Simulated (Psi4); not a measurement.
# CH3I (methyl iodide): wB97M-V/def2-SVPD (core potential), part 2 of 2

Psi4 1.11. The steps go on from the part before.

## Step 3: The doublet anion

Input file ch3i.inp:

```
memory 2.2 GB

molecule {
  -1 2
  C     -0.044100    -0.162730     0.153180
  I      0.368060     1.358130    -1.278460
  H      0.760650    -0.889590     0.103440
  H     -0.088230     0.307420     1.130650
  H     -0.996380    -0.613220    -0.108810
  units angstrom
  symmetry c1
  no_reorient
  no_com
}

set basis def2-SVPD
set reference uks
set puream true
set e_convergence 1e-09
set d_convergence 1e-08
set scf_type pk
set dft_radial_points 99
set dft_spherical_points 590
set maxiter 100

result, w = energy("wb97m-v", return_wfn=True)
```

Run with:

```
psi4 -i ch3i.inp -o ch3i.out -n 1
```

ch3i.out:

```text
Psi4 1.11 release

   => Loading Basis Set <=

    Name: DEF2-SVPD
    Role: ORBITAL
    Keyword: BASIS

    !!!  WARNING: ECP capability is in beta. Please check occupations closely.  !!!

         ---------------------------------------------------------
                                   SCF
                              UKS Reference
                        1 Threads,   2098 MiB Core
         ---------------------------------------------------------

  ==> Geometry <==

    Molecular point group: c1
    Full point group: C1

    Geometry (in Angstrom), charge = -1, multiplicity = 2:

       Center              X                  Y                   Z               Mass
    ------------   -----------------  -----------------  -----------------  -----------------
         C           -0.044100000000    -0.162730000000     0.153180000000    12.000000000000
         I            0.368060000000     1.358130000000    -1.278460000000   126.904471900000
         H            0.760650000000    -0.889590000000     0.103440000000     1.007825032230
         H           -0.088230000000     0.307420000000     1.130650000000     1.007825032230
         H           -0.996380000000    -0.613220000000    -0.108810000000     1.007825032230

  Running in c1 symmetry.

  Rotational constants: A =      5.21312  B =      0.03650  C =      0.03650 [cm^-1]
  Rotational constants: A = 156285.50180  B =   1094.20309  C =   1094.20307 [MHz]
  Nuclear repulsion =   61.822912910671484

  Charge       = -1
  Multiplicity = 2
  Electrons    = 35
  Nalpha       = 18
  Nbeta        = 17

  ==> Algorithm <==

  SCF Algorithm Type is PK.
  DIIS enabled.
  MOM disabled.
  Fractional occupation disabled.
  Guess Type is SAD.
  Energy threshold   = 1.00e-09
  Density threshold  = 1.00e-08
  Integral threshold = 1.00e-12

  ==> Primary Basis <==

  Basis Set: DEF2-SVPD
    Blend: DEF2-SVPD
    Number of shells: 33
    Number of basis functions: 79
    Number of Cartesian functions: 84
    Spherical Harmonics?: true
    Max angular momentum: 2

  Core potential: DEF2-SVPD
    Number of shells: 4
    Number of ECP primitives: 29
    Number of ECP core electrons: 28
    Max angular momentum: 3

  ==> DFT Potential <==

   => LibXC <=

    Version 7.1.2

   => Composite Functional: WB97M-V <=

    wB97M-V Hyb-GGA Exchange-Correlation Functional

    Deriv               =              1
    GGA                 =           TRUE
    Meta                =           TRUE

    Exchange Hybrid     =           TRUE
    MP2 Hybrid          =          FALSE

   => Exchange-Correlation Functionals <=

    1.0000   wB97M-V exchange-correlation functional

   => Exact (HF) Exchange <=

    0.8500            HF,LR [omega = 0.3000]
    0.1500               HF

   => LibXC Density Thresholds  <==

    XC_HYB_MGGA_XC_WB97M_V:  1.00E-13

   => VV10 Non-Local Parameters <=

    VV10 B              =     6.0000E+00
    VV10 C              =     1.0000E-02

   => Molecular Quadrature <=

    Radial Scheme          =       TREUTLER
    Pruning Scheme         =           NONE
    Nuclear Scheme         =       TREUTLER

    Blocking Scheme        =         OCTREE
    BS radius alpha        =              1
    Pruning alpha          =              1
    Radial Points          =             99
    Spherical Points       =            590
    Total Points           =         280501
    Total Blocks           =           2113
    Max Points             =            256
    Max Functions          =             79
    Weights Tolerance      =       1.00E-15

  ==> Integral Setup <==

  Using in-core PK algorithm.
   Calculation information:
      Number of atoms:                   5
      Number of AO shells:              33
      Number of primitives:             58
      Number of atomic orbitals:        84
      Number of basis functions:        79

      Integral cutoff                 1.00e-12
      Number of threads:                 1

  Performing in-core PK
  Using 14983140 doubles for integral storage.
  We computed 157176 shell quartets total.
  Whereas there are 157641 unique shell quartets.

  Computing range-separated integrals for PK
  We computed 157176 wK shell quartets total.
  Whereas there are 157641 wK unique shell quartets.

  ==> DiskJK: Disk-Based J/K Matrices <==

    J tasked:                  Yes
    K tasked:                  Yes
    wK tasked:                 Yes
    Omega:               3.000E-01
    Memory [MiB]:              297
    Schwarz Cutoff:          1E-12

  Cached 50.0% of DFT collocation blocks in 0.753 [GiB].

  Minimum eigenvalue in the overlap matrix is 5.3277628857E-04.
  Reciprocal condition number of the overlap matrix is 7.1793239372E-05.
    Using symmetric orthogonalization.

  ==> Pre-Iterations <==

  SCF Guess: Superposition of Atomic Densities via on-the-fly atomic UHF (no occupation information).

   -------------------------
    Irrep   Nso     Nmo
   -------------------------
     A         79      79
   -------------------------
    Total      79      79
   -------------------------

  ==> Iterations <==

                        Total Energy        Delta E     RMS |[F,P]|

   @UKS iter SAD:  -334.86783203590232   -3.34868e+02   0.00000e+00
   @UKS iter   1:  -336.89188439246607   -2.02405e+00   1.20629e-02 DIIS/ADIIS
   @UKS iter   2:  -336.96216524861643   -7.02809e-02   1.18788e-02 DIIS/ADIIS
   @UKS iter   3:  -337.49064495767175   -5.28480e-01   1.07810e-03 DIIS/ADIIS
   @UKS iter   4:  -337.49543390855149   -4.78895e-03   6.98906e-04 DIIS/ADIIS
   @UKS iter   5:  -337.49727730435524   -1.84340e-03   1.07975e-04 DIIS/ADIIS
   @UKS iter   6:  -337.49745373483381   -1.76430e-04   4.93501e-05 DIIS
   @UKS iter   7:  -337.49750200830817   -4.82735e-05   2.44159e-05 DIIS
   @UKS iter   8:  -337.49751898508634   -1.69768e-05   1.17874e-05 DIIS
   @UKS iter   9:  -337.49752323292995   -4.24784e-06   2.91852e-06 DIIS
   @UKS iter  10:  -337.49752347043409   -2.37504e-07   4.14101e-07 DIIS
   @UKS iter  11:  -337.49752347586627   -5.43218e-09   2.24527e-07 DIIS
   @UKS iter  12:  -337.49752347794470   -2.07842e-09   1.32902e-07 DIIS
   @UKS iter  13:  -337.49752347927063   -1.32593e-09   5.59468e-08 DIIS
   @UKS iter  14:  -337.49752347952347   -2.52840e-10   2.01528e-08 DIIS
   @UKS iter  15:  -337.49752347954956   -2.60911e-11   6.84189e-09 DIIS
  Energy and wave function converged.

  ==> Post-Iterations <==

   Electrons on quadrature grid:
      Nalpha   =   18.0000004730 ; deviation = 4.730e-07
      Nbeta    =   17.0000001487 ; deviation = 1.487e-07
      Ntotal   =   35.0000006216 ; deviation = 6.216e-07

   @Spin Contamination Metric:   3.167109841E-03
   @S^2 Expected:                7.500000000E-01
   @S^2 Observed:                7.531671098E-01
   @S   Expected:                5.000000000E-01
   @S   Observed:                5.000000000E-01

    Orbital Energies [Eh]
    ---------------------

    Alpha Occupied:

       1A    -10.189240     2A     -6.809799     3A     -4.819855
       4A     -4.808194     5A     -4.808194     6A     -1.839111
       7A     -1.835038     8A     -1.835038     9A     -1.825485
      10A     -1.825485    11A     -0.680677    12A     -0.565703
      13A     -0.354296    14A     -0.354293    15A     -0.269098
      16A     -0.160942    17A     -0.160942    18A      0.032706

    Alpha Virtual:

      19A      0.200009    20A      0.200010    21A      0.208066
      22A      0.222279    23A      0.279567    24A      0.310552
      25A      0.310559    26A      0.326952    27A      0.326969
      28A      0.364564    29A      0.364570    30A      0.388021
      31A      0.403861    32A      0.403863    33A      0.429564
      34A      0.510932    35A      0.521407    36A      0.521409
      37A      0.536864    38A      0.543216    39A      0.562764
      40A      0.562821    41A      0.614137    42A      0.617650
      43A      0.617711    44A      0.635309    45A      0.635335
      46A      0.767834    47A      0.806297    48A      0.806306
      49A      0.896918    50A      0.896921    51A      0.907849
      52A      0.947194    53A      0.947204    54A      0.999140
      55A      1.112111    56A      1.112144    57A      1.148428
      58A      1.209888    59A      1.240279    60A      1.240336
      61A      1.355458    62A      1.794844    63A      1.794848
      64A      1.893737    65A      2.062199    66A      2.062205
      67A      2.162649    68A      2.284213    69A      2.284221
      70A      2.471363    71A      2.747366    72A      2.747370
      73A      3.028786    74A      3.254496    75A      3.254505
      76A     19.270495    77A     19.270497    78A     19.842144
      79A     56.607113

    Beta Occupied:

       1A    -10.182002     2A     -6.808953     3A     -4.818826
       4A     -4.807510     5A     -4.807510     6A     -1.837642
       7A     -1.834118     8A     -1.834118     9A     -1.824661
      10A     -1.824661    11A     -0.670583    12A     -0.558006
      13A     -0.348919    14A     -0.348916    15A     -0.241654
      16A     -0.156588    17A     -0.156588

    Beta Virtual:

      18A      0.183173    19A      0.198712    20A      0.198713
      21A      0.220071    22A      0.252721    23A      0.291640
      24A      0.309475    25A      0.309480    26A      0.329436
      27A      0.329459    28A      0.366215    29A      0.366220
      30A      0.393425    31A      0.403250    32A      0.403252
      33A      0.446363    34A      0.515013    35A      0.525404
      36A      0.525405    37A      0.540295    38A      0.554980
      39A      0.569461    40A      0.569507    41A      0.615293
      42A      0.625949    43A      0.626005    44A      0.642774
      45A      0.642815    46A      0.772206    47A      0.810694
      48A      0.810703    49A      0.899996    50A      0.899998
      51A      0.924248    52A      0.951792    53A      0.951803
      54A      1.009989    55A      1.122144    56A      1.122175
      57A      1.165358    58A      1.224137    59A      1.250278
      60A      1.250339    61A      1.365820    62A      1.806389
      63A      1.806393    64A      1.899590    65A      2.069400
      66A      2.069406    67A      2.174127    68A      2.296399
      69A      2.296406    70A      2.479643    71A      2.757827
      72A      2.757831    73A      3.041963    74A      3.274507
      75A      3.274515    76A     19.271581    77A     19.271583
      78A     19.843800    79A     56.607507

    Final Occupation by Irrep:
              A
    DOCC [    17 ]
    SOCC [     1 ]
    NA   [    18 ]
    NB   [    17 ]

  @UKS Final Energy:  -337.49752347954956

   => Energetics <=

    Nuclear Repulsion Energy =             61.8229129106714836
    One-Electron Energy =                -700.3622350409336832
    Two-Electron Energy =                 321.1397707616138746
    DFT Exchange-Correlation Energy =     -20.2309676771440827
    Empirical Dispersion Energy =           0.0000000000000000
    VV10 Nonlocal Energy =                  0.1329955662428692
    Total Energy =                       -337.4975234795495567

  UHF NO Occupations:
  HONO-2 :   16  A 1.9999494
  HONO-1 :   17  A 1.9985983
  HONO-0 :   18  A 1.0000000
  LUNO+0 :   19  A 0.0014017
  LUNO+1 :   20  A 0.0000506
  LUNO+2 :   21  A 0.0000506
  LUNO+3 :   22  A 0.0000378

Computation Completed

Properties will be evaluated at   0.000000,   0.000000,   0.000000 [a0]

Properties computed using the SCF density matrix

 Multipole Moments:

 ------------------------------------------------------------------------------------
     Multipole            Electronic (a.u.)      Nuclear  (a.u.)        Total (a.u.)
 ------------------------------------------------------------------------------------

 L = 1.  Multiply by 2.5417464519 to convert [e a0] to [Debye]
 Dipole X            :        -17.0228511           16.2760977           -0.7467533
 Dipole Y            :        -62.8137967           60.0582931           -2.7555036
 Dipole Z            :         59.1290617          -56.5352011            2.5938607
 Magnitude           :                                                    3.8572728

 ------------------------------------------------------------------------------------

	total time  =        169 seconds =       2.82 minutes

    Psi4 run time: 0:02:48.33
```

Wall time 2.8 min (1 thread of AMD EPYC 7R43 (Zen 3), shared host); peak memory 1.1 GiB.

## Step 4: What came out

This closing draws on all 2 parts.

Level: wB97M-V/def2-SVPD (core potential).

| quantity | value |
| --- | --- |
| singlet CH3I: total energy | -337.52865 Eh |
| singlet CH3I: dipole moment | 1.67 D |
| singlet CH3I: HOMO energy | -9.48 eV |
| singlet CH3I: LUMO energy | 0.62 eV |
| singlet CH3I: HOMO–LUMO gap | 10.10 eV |
| doublet anion: total energy | -337.49752 Eh |
| doublet anion: HOMO energy (highest over α and β) | 0.89 eV |
| doublet anion: LUMO energy (lowest over α and β) | 4.98 eV |
| doublet anion: ⟨S²⟩ | 0.753 |
| vertical electron affinity (to the doublet anion) | -0.847 eV |

The anion lies 0.85 eV (81.7 kJ/mol) above the neutral: the electron isn't bound at this level, and such a value depends on the basis. At wB97M-V/def2-SVPD: The measured dipole moment is 1.62 D (NIST CCCBDB); the computed value is 0.05 D (3 %) too high. The HOMO (doublet anion) lies at positive energy, 0.89 eV; only total energies tell whether the electron is bound.
